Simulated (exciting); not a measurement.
# NdTl (Pm-3m) in exciting: reference runs

Aim: a first look at NdTl with PBEsol, on the cell as given.

Program: exciting (release sodium). These are calculated values, not measurements. Logs are shortened: lines on timing, memory, paths and dates and some standing lists are left out, and cuts for length are marked.

### Step 1. The structure

Symmetry: Pm-3m, No. 221, cubic system. The conventional cell has a = 3.848 Å, b = 3.848 Å, c = 3.848 Å, α = 90.00°, β = 90.00°, γ = 90.00°. Tl (site symmetry m-3m) is surrounded by 8 Nd at 3.33 Å. Around Nd (site symmetry m-3m) lie 8 Tl at 3.33 Å.

### Step 2. Single point, PBEsol, collinear spin, ferromagnetic start

The input, input.xml:

```xml
<input>
  <title>NdTl</title>
  <structure speciespath="./" tshift="false">
    <crystal scale="1">
      <basevect>7.271666127560 0.000000000000 0.000000000000</basevect>
      <basevect>0.000000000000 7.271666127560 0.000000000000</basevect>
      <basevect>0.000000000000 0.000000000000 7.271666127560</basevect>
    </crystal>
    <species speciesfile="Tl.xml" rmt="2.3">
      <atom coord="0.500000000000 0.500000000000 0.500000000000" bfcmt="0 0 0"/>
    </species>
    <species speciesfile="Nd.xml" rmt="2.3">
      <atom coord="0.000000000000 0.000000000000 0.000000000000" bfcmt="0 0 -8"/>
    </species>
  </structure>
  <groundstate do="fromscratch" ngridk="7 7 7" rgkmax="9.5" gmaxvr="14" lmaxapw="10" lmaxmat="10" lmaxvr="8" xctype="GGA_PBE_SOL" stype="Fermi Dirac" swidth="0.00183747" nempty="26" ValenceRelativity="iora*" epsengy="1e-05" epspot="1e-05" maxscl="90" tforce="true" outputlevel="normal">
    <spin reducebf="0.5"/>
  </groundstate>
</input>
```

Potentials or basis: all-electron LAPW+lo, shipped species files, valence relativity iora*.

On the command line:

```bash
$ OMP_NUM_THREADS=1 exciting_smp
```

INFO.OUT:

```text
================================================================================
EXCITING SODIUM started
[... 10 lines left out ...]

 Lattice vectors (cartesian) :
      7.2716661276      0.0000000000      0.0000000000
      0.0000000000      7.2716661276      0.0000000000
      0.0000000000      0.0000000000      7.2716661276

 Reciprocal lattice vectors (cartesian) :
      0.8640640531      0.0000000000      0.0000000000
      0.0000000000      0.8640640531      0.0000000000
      0.0000000000      0.0000000000      0.8640640531

 Unit cell volume                           :     384.5048225687
 Brillouin zone volume                      :       0.6451160008

 Species :    1 (Tl)
     parameters loaded from                 :    Tl.xml
     name                                   :    thallium
     nuclear charge                         :     -81.00000000
     electronic charge                      :      81.00000000
     atomic mass                            :  372567.96410000
     muffin-tin radius                      :       2.30000000
     # of radial points in muffin-tin       :     450

     atomic positions (lattice) :
       1 :   0.50000000  0.50000000  0.50000000

     magnetic fields (cartesian) :
       1 :   0.00000000  0.00000000  0.00000000

 Species :    2 (Nd)
     parameters loaded from                 :    Nd.xml
     name                                   :    neodymium
     nuclear charge                         :     -60.00000000
     electronic charge                      :      60.00000000
     atomic mass                            :  262933.43510000
     muffin-tin radius                      :       2.30000000
     # of radial points in muffin-tin       :     450

     atomic positions (lattice) :
       1 :   0.00000000  0.00000000  0.00000000

     magnetic fields (cartesian) :
       1 :   0.00000000  0.00000000 -8.00000000

 Total number of atoms per unit cell        :       2

 Spin treatment                             :    spin-polarised
 Global magnetic field (cartesian) :        0.00000000   0.00000000   0.00000000
 collinear magnetisation in z-direction

 Number of Bravais lattice symmetries       :      48
 Number of crystal symmetries               :      48

 k-point grid                               :       7    7    7
 Total number of k-points                   :      20
 k-point set is reduced with crystal symmetries

 R^MT_min * |G+k|_max (rgkmax)              :       9.50000000
 Species with R^MT_min                      :       1 (Tl)
 Maximum |G+k| for APW functions            :       4.13043478
 Maximum |G| for potential and density      :      14.00000000

 G-vector grid sizes                        :      36    36    36
 Total number of G-vectors                  :   17845

 Maximum angular momentum used for
     APW functions                          :      10
     computing H and O matrix elements      :      10
     potential and density                  :       8
     inner part of muffin-tin               :       2

 Total nuclear charge                       :    -141.00000000
 Total electronic charge                    :     141.00000000
 Total core charge                          :     108.00000000
 Total valence charge                       :      33.00000000

 Number of empty states                     :      26
 Total number of valence states             :      86

 Maximum Hamiltonian size                   :     501
 Maximum number of plane-waves              :     464
 Total number of local-orbitals             :      37

 Exchange-correlation type                  :      22
     PBEsol, Phys. Rev. Lett. 100, 136406 (2008)
     Generalised gradient approximation (GGA)

[... 20 lines left out ...]
+ SCF iteration number :    1                                                  +
++++++++++++++++++++++++++++++++++++++++++++++++++++++++++++++++++++++++++++++++
 Total energy                               :    -29780.21705432
 _______________________________________________________________
 Fermi energy                               :         0.40861026
 Kinetic energy                             :     33963.93533036
 Coulomb energy                             :    -63151.75168114
 Exchange energy                            :      -583.06948155
 Correlation energy                         :        -9.33122198
 No external B-field energy in total energy

 DOS at Fermi energy (states/Ha/cell)       :        49.88245450

 Electron charges :
     core                                   :       108.00000000
     core leakage                           :         0.00201639
     valence                                :        33.00000000
     interstitial                           :         8.16083491
     charge in muffin-tin spheres :
                  atom     1    Tl          :        78.65710446
                  atom     2    Nd          :        54.18206063
     total charge in muffin-tins            :       132.83916509
     total charge                           :       141.00000000
[... 338 lines left out ...]
 Moments :
     interstitial                           :         0.60057381
     moment in muffin-tin spheres :
                  atom     1    Tl          :         0.02687820
                  atom     2    Nd          :         3.42883029
     total moment in muffin-tins            :         3.45570849
     total moment                           :         4.05628231

 RMS change in effective potential (target) :  0.180714E-02  ( 0.100000E-04)
 Absolute change in total energy   (target) :   4.12716      ( 0.100000E-04)
 Charge distance                   (target) :  0.133615E-02  ( 0.100000E-04)
 Abs. change in max-nonIBS-force   (target) :   0.00000      ( 0.500000E-04)

++++++++++++++++++++++++++++++++++++++++++++++++++++++++++++++++++++++++++++++++
[... 10 further cycles ...]
+ SCF iteration number :   21                                                  +
++++++++++++++++++++++++++++++++++++++++++++++++++++++++++++++++++++++++++++++++
 Total energy                               :    -29909.66686394
 _______________________________________________________________
 Fermi energy                               :         0.33905034
 Kinetic energy                             :     33886.58612501
 Coulomb energy                             :    -63200.06896285
 Exchange energy                            :      -586.82122705
 Correlation energy                         :        -9.36279906
 No external B-field energy in total energy

 DOS at Fermi energy (states/Ha/cell)       :       186.59711954

 Electron charges :
     core                                   :       108.00000000
     core leakage                           :         0.00183221
     valence                                :        33.00000000
     interstitial                           :         5.85743506
     charge in muffin-tin spheres :
                  atom     1    Tl          :        78.41741400
                  atom     2    Nd          :        56.72515093
     total charge in muffin-tins            :       135.14256494
     total charge                           :       141.00000000
[... 343 lines left out ...]
 Moments :
     interstitial                           :         0.60843876
     moment in muffin-tin spheres :
                  atom     1    Tl          :         0.02719175
                  atom     2    Nd          :         3.41849543
     total moment in muffin-tins            :         3.44568719
     total moment                           :         4.05412595

 RMS change in effective potential (target) :  0.252360E-08  ( 0.100000E-04)
 Absolute change in total energy   (target) :  0.183996E-05  ( 0.100000E-04)
 Charge distance                   (target) :  0.118217E-08  ( 0.100000E-04)
 Abs. change in max-nonIBS-force   (target) :   0.00000      ( 0.500000E-04)

++++++++++++++++++++++++++++++++++++++++++++++++++++++++++++++++++++++++++++++++
| Convergency criteria checked for the last 2 iterations                       +
| Convergence targets achieved. Performing final SCF iteration                 +
++++++++++++++++++++++++++++++++++++++++++++++++++++++++++++++++++++++++++++++++
 Total energy                               :    -29909.66687331
 _______________________________________________________________
 Fermi energy                               :         0.33905037
 Kinetic energy                             :     33886.58612515
 Coulomb energy                             :    -63200.06897280
 Exchange energy                            :      -586.82122660
 Correlation energy                         :        -9.36279906
 No external B-field energy in total energy

 DOS at Fermi energy (states/Ha/cell)       :       186.59752224

 Electron charges :
     core                                   :       108.00000000
     core leakage                           :         0.00183221
     valence                                :        33.00000000
     interstitial                           :         5.85743573
     charge in muffin-tin spheres :
                  atom     1    Tl          :        78.41741423
                  atom     2    Nd          :        56.72515004
     total charge in muffin-tins            :       135.14256427
     total charge                           :       141.00000000

 Moments :
     interstitial                           :         0.60843876
     moment in muffin-tin spheres :
                  atom     1    Tl          :         0.02719175
                  atom     2    Nd          :         3.41849535
     total moment in muffin-tins            :         3.44568710
     total moment                           :         4.05412587

++++++++++++++++++++++++++++++++++++++++++++++++++++++++++++++++++++++++++++++++
+ Self-consistent loop stopped                                                 +
++++++++++++++++++++++++++++++++++++++++++++++++++++++++++++++++++++++++++++++++
 STATE.OUT is written

--------------------------------------------------------------------------------
- Writing atomic positions and forces                                          -
--------------------------------------------------------------------------------

 Atomic positions (lattice) :
 atom     1  Tl  :     0.50000000    0.50000000    0.50000000
 atom     2  Nd  :     0.00000000    0.00000000    0.00000000

 Total atomic forces including IBS (cartesian) :
 atom     1  Tl  :     0.00000000    0.00000000    0.00000000
 atom     2  Nd  :    -0.00000000    0.00000000   -0.00000000

 Atomic force components including IBS (cartesian) :
 atom     1  Tl  :    -0.00000000    0.00000000    0.00000000   HF force
                 :     0.00000000   -0.00000000   -0.00000000   core correction
                 :     0.00000000    0.00000000    0.00000000   IBS correction
 atom     2  Nd  :     0.00000000    0.00000000   -0.00000000   HF force
                 :    -0.00000000    0.00000000    0.00000000   core correction
                 :    -0.00000000   -0.00000000    0.00000000   IBS correction

********************************************************************************
[... 7 lines left out ...]
| EXCITING SODIUM stopped                                                      =
================================================================================
```

Wall time 5.6 min (1 thread of Arm Neoverse V1, shared host); peak memory 0.18 GiB.

Results:

```yaml
Free_energy: -813883.5564 eV
Band_gap_on_the_k_mesh: none (metal or under the smearing width)
Net_moment: 4.05 μB per cell
Site_moments: Tl +0.03; Nd +3.42 μB
All_electrons_inside_the_program's_atomic_spheres: Tl 78.42; Nd 56.73 (radii Tl 2.3, Nd 2.3 bohr)
```

Caveat: the magnetic or orbital state may not be the lowest; the log's total energy holds no entropy term; the free energy is that total less TS from the occupations; without U or exact exchange the f levels are misplaced, which can close gaps and shift moments and volumes.
